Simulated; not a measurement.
# NaHg2 (database structure): how the settings move a single-point run

How sensitive is a single-point run of NaHg2 (database structure) to its settings? A reference run comes first, then four runs with altered input.

Computed with an electronic-structure code (reference: DFT r2SCAN, plane waves, PAW, scalar-relativistic, no spin polarisation, unless a step's input says otherwise).

### 1 The system as given

The structure is hexagonal, space group P6/mmm (No. 191). The conventional cell has a = 5.031 Å, b = 5.031 Å, c = 3.232 Å, α = 90.00°, β = 90.00°, γ = 120.00°. Hg (site symmetry -6m2) has 5 Hg at 2.90 to 3.23 Å and 6 Na at 3.32 Å as nearest neighbours. Around Na (site symmetry 6/mmm) lie 2 Na at 3.23 Å and 12 Hg at 3.32 Å.

Structure file:

```
CELL_PARAMETERS angstrom
2.51551 4.35700 0.00000
-2.51551 4.35700 0.00000
0.00000 0.00000 3.23170
ATOMIC_POSITIONS crystal
Hg 0.33330 0.33340 0.50000
Hg 0.66660 0.66670 0.50000
Na 0.00000 0.00000 0.00000
```

### 2 Reference

input.yaml

```yaml
crystal:
  lattice:
    - [2.515514, 4.356997, 0.0]
    - [-2.515514, 4.356997, 0.0]
    - [0.0, 0.0, 3.231703]
  atoms:
    - { symbol: Hg, position: [0.3333, 0.3334, 0.5] }
    - { symbol: Hg, position: [0.6666, 0.6667, 0.5] }
    - { symbol: Na, position: [0.0, 0.0, 0.0] }
  symmetry: { tolerance: 0.0003 }
kpoints:
  mp_grid: { grid: [4, 4, 6], shift: [0, 0, 0] }
magnetization:
  spin_polarized: false
scf:
  occupations: { method: methfessel_paxton, width: 0.0163 }
hamiltonian:
  pseudopotentials: { kind: paw }
  xc: r2scan
basis:
  ecutwfc: 500
output:
  forces: true
  stress: true
  eigenvalues: true
```

Command:

```console
dft run input.yaml --threads 1 --pin off --max-ram 2560MiB --backend cpu --events-out ev --progress --plain --runs-dir out
```

The log of the run, shortened:

```text
Warning: the atoms were moved onto the symmetric positions of the space group found under crystal.symmetry.tolerance 3.0e-4 (fractional; no operation is sought that the atoms, as they stand in a round, miss by more than twice it, and no atom is moved by as much as it), and the run uses [...]
Warning: RAYON_NUM_THREADS=1 ignored (pool sized by the plan → 1); use --threads N
[...]
Pseudopotentials: kind: paw
Pseudopotential: Hg, paw, valence charge 20, recommended cutoff 500 eV (meta_gga), Hg.paw
Pseudopotential: Na, paw, valence charge 9, recommended cutoff 500 eV (meta_gga), Na.paw
Functional definition: r2SCAN
[...]
Crystal: 3 atoms, lattice volume = 70.839 Å³
Basis set: ecut = 500 eV, 1769 PW (Γ), exchange–correlation on 160×160×96 points (64 copies of the dense FFT grid, shifted against one another)
Bands: 30, of which v1, the nominal top of the filled ones, is band 25 counted from 1 (24 counted from 0)
Symmetry: 24 space group operations
Space group: P6/mmm (ITA 191), of the structure as read, at distance tolerance 1.2e-3 Å
k-points: 16 of 96
[...]
SCF iter   1: F=—  HF=-29145.074969 eV  |F-HF|=—  |Δ(HF+E_count)|=         —  Δρ=7.55e-3  dr2=2.99e-2  dr2_τ=8.48e-3  ethr=1.77e-3  ⟨swp⟩=6.4  Hψ=1910  notcnv=0
[...]
SCF iter   7: F=-29145.077594 eV  HF=-29145.077594 eV  |F-HF|=3.04e-9  |Δ(HF+E_count)|=   8.64e-8  S|Δr|=    0.00e0  Δρ=4.76e-6  dr2=1.37e-8  dr2_τ=1.34e-9  ethr=2.04e-10  ⟨swp⟩=4.9  Hψ=1654  notcnv=0
[...]
SCF converged after 7 iterations
Stability not checked: this state was not tested for a lower state beside it, because cold or Methfessel-Paxton smearing, or corrected tetrahedra, fill the levels in a way that the test cannot read (fill_not_monotonic; see scf.lower_state_search)
Free energy (F): -29145.077594 eV
[...]
E sigma→0 (E₀):  -29145.077530 eV
Entropy (-TS):   -0.000254 eV (-0.085 meV/atom)
Fermi energy:    11.266920 eV
[...]
--- Forces (eV/Å), atoms counted from 1 ---
  atom   1  Hg     0.00000000     0.00000000     0.00000000
  atom   2  Hg    -0.00000000    -0.00000000     0.00000000
  atom   3  Na     0.00000000     0.00000000     0.00000000
[...]
--- Stress (GPa, compression-positive) ---
        0.112270      -0.000000       0.000000
        0.000000       0.112270       0.000000
        0.000000       0.000000       1.420934
  P = ⅓ Tr σ = 0.5485 GPa (5.485 kbar)
--- Band table (eV; the first three rows and the last of 16) ---
[...]
```

Run time: 2.4 s. Hardware: 1 thread, shared host; peak memory 0.54 GiB.

### 3 Changed: mp_grid.grid [3, 3, 5], occupations.width 0.05, eigensolver.kind davidson, basis.precision f64

input.yaml: that of step 2 with these lines changed.

```diff
@@ -11,3 +11,3 @@
 kpoints:
-  mp_grid: { grid: [4, 4, 6], shift: [0, 0, 0] }
+  mp_grid: { grid: [3, 3, 5], shift: [0, 0, 0] }
 magnetization:
@@ -15,3 +15,4 @@
 scf:
-  occupations: { method: methfessel_paxton, width: 0.0163 }
+  occupations: { method: methfessel_paxton, width: 0.05 }
+  eigensolver: { kind: davidson }
 hamiltonian:
@@ -21,2 +22,3 @@
   ecutwfc: 500
+  precision: f64
 output:
```

Command:

```console
dft run input.yaml --threads 1 --pin off --max-ram 2560MiB --backend cpu --events-out ev --progress --plain --runs-dir out
```

The log of the run, shortened:

```text
Warning: the atoms were moved onto the symmetric positions of the space group found under crystal.symmetry.tolerance 3.0e-4 (fractional; no operation is sought that the atoms, as they stand in a round, miss by more than twice it, and no atom is moved by as much as it), and the run uses [...]
Warning: RAYON_NUM_THREADS=1 ignored (pool sized by the plan → 1); use --threads N
[...]
[... 4 set-up lines as earlier in the session ...]
[...]
Crystal: 3 atoms, lattice volume = 70.839 Å³
Basis set: ecut = 500 eV, 1769 PW (Γ), exchange–correlation on 160×160×96 points (64 copies of the dense FFT grid, shifted against one another)
Bands: 30, of which v1, the nominal top of the filled ones, is band 25 counted from 1 (24 counted from 0)
[... 2 set-up lines as earlier in the session ...]
[...]
SCF iter   7: F=-29144.911285 eV  HF=-29144.911285 eV  |F-HF|=3.41e-9  |Δ(HF+E_count)|=   8.85e-8  S|Δr|=    0.00e0  Δρ=4.45e-6  dr2=1.31e-8  dr2_τ=8.80e-10  ethr=2.15e-10  ⟨swp⟩=3.0  Hψ=550  notcnv=0
[...]
SCF converged after 7 iterations
Stability not checked: this state was not tested for a lower state beside it, because cold or Methfessel-Paxton smearing, or corrected tetrahedra, fill the levels in a way that the test cannot read (fill_not_monotonic; see scf.lower_state_search)
Free energy (F): -29144.911285 eV
[...]
E sigma→0 (E₀):  -29144.910518 eV
Entropy (-TS):   -0.003065 eV (-1.022 meV/atom)
Fermi energy:    11.394473 eV
[...]
--- Forces (eV/Å), atoms counted from 1 ---
  atom   1  Hg     0.00000000     0.00000000     0.00000000
  atom   2  Hg    -0.00000000    -0.00000000     0.00000000
  atom   3  Na     0.00000000     0.00000000     0.00000000
[...]
--- Stress (GPa, compression-positive) ---
       -2.067160       0.000000       0.000000
        0.000000      -2.067160       0.000000
        0.000000       0.000000       5.727410
  P = ⅓ Tr σ = 0.5310 GPa (5.310 kbar)
--- Band table (eV; the first three rows and the last of 9) ---
[...]
```

Run time: 2.2 s. Hardware: 1 thread, shared host; peak memory 0.51 GiB.

Changing the k-point mesh, smearing, solver and arithmetic precision moves the energy by +55.7 meV/atom (σ→0 values). More than one kind of setting changed, and this run alone doesn't tell their shares apart. These settings are too coarse to quote as the system's properties.

### 4 Changed: dispersion d3bj

input.yaml: that of step 2 with these lines changed.

```diff
@@ -19,2 +19,3 @@
   xc: r2scan
+  dispersion: d3bj
 basis:
```

Command:

```console
dft run input.yaml --threads 1 --pin off --max-ram 2560MiB --backend cpu --events-out ev --progress --plain --runs-dir out
```

The log of the run, shortened:

```text
Warning: the atoms were moved onto the symmetric positions of the space group found under crystal.symmetry.tolerance 3.0e-4 (fractional; no operation is sought that the atoms, as they stand in a round, miss by more than twice it, and no atom is moved by as much as it), and the run uses [...]
Warning: the engine holds no damping parameters fitted to this dispersion correction and functional, so the run takes those fitted to r2scan beside the three-body term, which d3bj leaves out (hamiltonian.dispersion, under Limitations)
Warning: RAYON_NUM_THREADS=1 ignored (pool sized by the plan → 1); use --threads N
[...]
[... 4 set-up lines as earlier in the session ...]
[...]
Crystal: 3 atoms, lattice volume = 70.839 Å³
Basis set: ecut = 500 eV, 1769 PW (Γ), exchange–correlation on 160×160×96 points (64 copies of the dense FFT grid, shifted against one another)
Bands: 30, of which v1, the nominal top of the filled ones, is band 25 counted from 1 (24 counted from 0)
[...]
k-points: 16 of 96
[...]
SCF iter   1: F=—  HF=-29145.580054 eV  |F-HF|=—  |Δ(HF+E_count)|=         —  Δρ=7.55e-3  dr2=2.99e-2  dr2_τ=8.48e-3  ethr=1.77e-3  ⟨swp⟩=6.4  Hψ=1910  notcnv=0
[...]
SCF iter   7: F=-29145.582680 eV  HF=-29145.582680 eV  |F-HF|=3.04e-9  |Δ(HF+E_count)|=   8.64e-8  S|Δr|=    0.00e0  Δρ=4.76e-6  dr2=1.37e-8  dr2_τ=1.34e-9  ethr=2.04e-10  ⟨swp⟩=4.9  Hψ=1654  notcnv=0
[...]
SCF converged after 7 iterations
Stability not checked: this state was not tested for a lower state beside it, because cold or Methfessel-Paxton smearing, or corrected tetrahedra, fill the levels in a way that the test cannot read (fill_not_monotonic; see scf.lower_state_search)
Free energy (F): -29145.582680 eV
[...]
E sigma→0 (E₀):  -29145.582616 eV
Entropy (-TS):   -0.000254 eV (-0.085 meV/atom)
Fermi energy:    11.266920 eV
[...]
--- Forces (eV/Å), atoms counted from 1 ---
  atom   1  Hg     0.00000000     0.00000000     0.00000000
  atom   2  Hg    -0.00000000    -0.00000000     0.00000000
  atom   3  Na     0.00000000    -0.00000000     0.00000000
[...]
--- Stress (GPa, compression-positive) ---
       -1.076482      -0.000000       0.000000
        0.000000      -1.076482       0.000000
        0.000000       0.000000       0.249545
  P = ⅓ Tr σ = -0.6345 GPa (-6.345 kbar)
--- Band table (eV; the first three rows and the last of 16) ---
[...]
```

It took 2.4 s on 1 thread, shared host; peak memory 0.55 GiB.

The energy moves by -168.4 meV/atom, nearly all of it the dispersion term itself (-168.4 meV/atom); that offset belongs to the model and is no gain or loss of stability; the pressure goes from 0.5 to -0.6 GPa. The damping parameters are borrowed, as the log notes.

### 5 Changing settings: occupations.method tetrahedron_uncorrected, width left out

input.yaml: that of step 2 with these lines changed.

```diff
@@ -15,3 +15,3 @@
 scf:
-  occupations: { method: methfessel_paxton, width: 0.0163 }
+  occupations: { method: tetrahedron_uncorrected }
 hamiltonian:
```

Command:

```console
dft run input.yaml --threads 1 --pin off --max-ram 2560MiB --backend cpu --events-out ev --progress --plain --runs-dir out
```

The log of the run, shortened:

```text
Warning: the atoms were moved onto the symmetric positions of the space group found under crystal.symmetry.tolerance 3.0e-4 (fractional; no operation is sought that the atoms, as they stand in a round, miss by more than twice it, and no atom is moved by as much as it), and the run uses [...]
Warning: RAYON_NUM_THREADS=1 ignored (pool sized by the plan → 1); use --threads N
band count auto-derived: 31 (N_el = 49.0; filled up to band 25; 30 by the electrons, moments and atoms)
[...]
[... 4 set-up lines as earlier in the session ...]
[...]
Crystal: 3 atoms, lattice volume = 70.839 Å³
Basis set: ecut = 500 eV, 1769 PW (Γ), exchange–correlation on 160×160×96 points (64 copies of the dense FFT grid, shifted against one another)
Bands: 31, of which v1, the nominal top of the filled ones, is band 25 counted from 1 (24 counted from 0)
[... 2 set-up lines as earlier in the session ...]
k-points: 16 of 96
[...]
SCF iter   1: F=—  HF=-29144.870532 eV  |F-HF|=—  |Δ(HF+E_count)|=         —  Δρ=7.68e-3  dr2=3.77e-2  dr2_τ=8.05e-3  ethr=1.77e-3  ⟨swp⟩=6.6  Hψ=2039  notcnv=0
[...]
SCF iter   8: F=-29144.872656 eV  HF=-29144.872656 eV  |F-HF|=1.12e-9  |Δ(HF+E_count)|=   2.64e-7  Δρ=6.44e-6  dr2=3.03e-8  dr2_τ=4.09e-9  ethr=2.04e-10  ⟨swp⟩=7.2  Hψ=1959  notcnv=0
[...]
SCF converged after 8 iterations
Free energy (F): -29144.872656 eV
[...]
E sigma→0 (E₀):  -29144.872656 eV
Fermi energy:    11.278642 eV
[...]
--- Forces (eV/Å), atoms counted from 1 ---
  atom   1  Hg     0.00000000     0.00000000     0.00000000
  atom   2  Hg    -0.00000000     0.00000000     0.00000000
  atom   3  Na     0.00000000     0.00000000     0.00000000
[...]
--- Stress (GPa, compression-positive) ---
        1.187092      -0.000000       0.000000
       -0.000000       1.187092       0.000000
        0.000000       0.000000       0.691548
  P = ⅓ Tr σ = 1.0219 GPa (10.219 kbar)
--- Band table (eV; the first three rows and the last of 16) ---
[...]
```

Run time: 2.5 s. Hardware: 1 thread, shared host; peak memory 0.55 GiB.

Changing the smearing moves the energy by +68.3 meV/atom (σ→0 values), and the pressure goes from 0.5 to 1.0 GPa. Cost: 8 SCF cycles against 7.

### 6 Variant: occupations.width 0.3, ecutrho_ratio 9

input.yaml: that of step 2 with these lines changed.

```diff
@@ -15,3 +15,3 @@
 scf:
-  occupations: { method: methfessel_paxton, width: 0.0163 }
+  occupations: { method: methfessel_paxton, width: 0.3 }
 hamiltonian:
@@ -21,2 +21,3 @@
   ecutwfc: 500
+  ecutrho_ratio: 9
 output:
```

Command:

```console
dft run input.yaml --threads 1 --pin off --max-ram 2560MiB --backend cpu --events-out ev --progress --plain --runs-dir out
```

The log of the run, shortened:

```text
Warning: the atoms were moved onto the symmetric positions of the space group found under crystal.symmetry.tolerance 3.0e-4 (fractional; no operation is sought that the atoms, as they stand in a round, miss by more than twice it, and no atom is moved by as much as it), and the run uses [...]
Warning: RAYON_NUM_THREADS=1 ignored (pool sized by the plan → 1); use --threads N
[...]
[... 4 set-up lines as earlier in the session ...]
[...]
Crystal: 3 atoms, lattice volume = 70.839 Å³
Basis set: ecut = 500 eV, 1769 PW (Γ), exchange–correlation on 240×240×144 points (64 copies of the dense FFT grid, shifted against one another)
Bands: 30, of which v1, the nominal top of the filled ones, is band 25 counted from 1 (24 counted from 0)
[... 2 set-up lines as earlier in the session ...]
[...]
SCF iter   8: F=-29145.079944 eV  HF=-29145.079944 eV  |F-HF|=2.64e-9  |Δ(HF+E_count)|=   2.47e-7  S|Δr|=    0.00e0  Δρ=6.88e-6  dr2=3.52e-8  dr2_τ=4.10e-9  ethr=2.04e-10  ⟨swp⟩=6.1  Hψ=2067  notcnv=0
[...]
SCF converged after 8 iterations
Stability not checked: this state was not tested for a lower state beside it, because cold or Methfessel-Paxton smearing, or corrected tetrahedra, fill the levels in a way that the test cannot read (fill_not_monotonic; see scf.lower_state_search)
Free energy (F): -29145.079944 eV
[...]
E sigma→0 (E₀):  -29145.078713 eV
Entropy (-TS):   -0.004922 eV (-1.641 meV/atom)
Fermi energy:    11.257941 eV
[...]
--- Forces (eV/Å), atoms counted from 1 ---
  atom   1  Hg     0.00000000     0.00000000     0.00000000
  atom   2  Hg     0.00000000    -0.00000000     0.00000000
  atom   3  Na     0.00000000     0.00000000     0.00000000
[...]
--- Stress (GPa, compression-positive) ---
        0.167473      -0.000000       0.000000
        0.000000       0.167473       0.000000
        0.000000       0.000000       0.781281
  P = ⅓ Tr σ = 0.3721 GPa (3.721 kbar)
--- Band table (eV; the first three rows and the last of 16) ---
[...]
```

It took 4.2 s on 1 thread, shared host; peak memory 0.96 GiB.

Changing the smearing and numerical grids hardly moves the energy: -0.4 meV/atom. Cost: 8 SCF cycles against 7, 4.2 s against 2.4 s.

### 7 Comparison

| run | ending | energy change | pressure (GPa) | gap (eV) | force (eV/Å) | cycles | time |
| --- | --- | --- | --- | --- | --- | --- | --- |
| reference | converged | 0 | 0.5 | 0.00 | 0.00 | 7 | 2.4 s |
| 1: mp_grid.grid [3, 3, 5], occupations.width 0.05, eigensolver.kind davidson, basis.precision f64 | converged | +55.7 meV/atom (σ→0) | 0.5 | 0.00 | 0.00 | 7 | 2.2 s |
| 2: dispersion d3bj | converged | -168.4 meV/atom (offset of the dispersion model) | -0.6 | 0.00 | 0.00 | 7 | 2.4 s |
| 3: occupations.method tetrahedron_uncorrected, width left out | converged | +68.3 meV/atom (σ→0) | 1.0 | 0.00 | 0.00 | 8 | 2.5 s |
| 4: occupations.width 0.3, ecutrho_ratio 9 | converged | -0.4 meV/atom (σ→0) | 0.4 | 0.00 | 0.00 | 8 | 4.2 s |

Residual by cycle in the longest SCF loop of each run; runs are numbered as in the table. The quantity is the density residual dr2, in eV.

| cycle | reference | run 1 | run 2 | run 3 | run 4 |
| --- | --- | --- | --- | --- | --- |
| 1 | 0.0299 | 0.0337 | 0.0299 | 0.0377 | 0.0294 |
| 2 | 0.00579 | 0.00761 | 0.00579 | 0.0136 | 0.00896 |
| 3 | 7.1e-4 | 0.00107 | 7.1e-4 | 0.00319 | 0.00156 |
| 4 | 3.9e-5 | 5.8e-5 | 3.9e-5 | 5.6e-4 | 2.8e-4 |
| 5 | 7.9e-7 | 9.1e-7 | 7.9e-7 | 6.7e-5 | 5.9e-5 |
| 6 | 1.2e-7 | 1.1e-7 | 1.2e-7 | 3.3e-6 | 2.2e-6 |
| 7 | 1.4e-8 | 1.3e-8 | 1.4e-8 | 5.1e-7 | 5.5e-7 |
| 8 | - | - | - | 3.0e-8 | 3.5e-8 |

What this shows: Of the converged runs whose energies compare with the reference's, «occupations.method tetrahedron_uncorrected, width left out» moves the energy most (+68.3 meV/atom).

The reference has limits of its own: it is run without spin, though an odd electron count or open d shells could carry moments; its mesh is coarse for a cell with so small a gap or none.
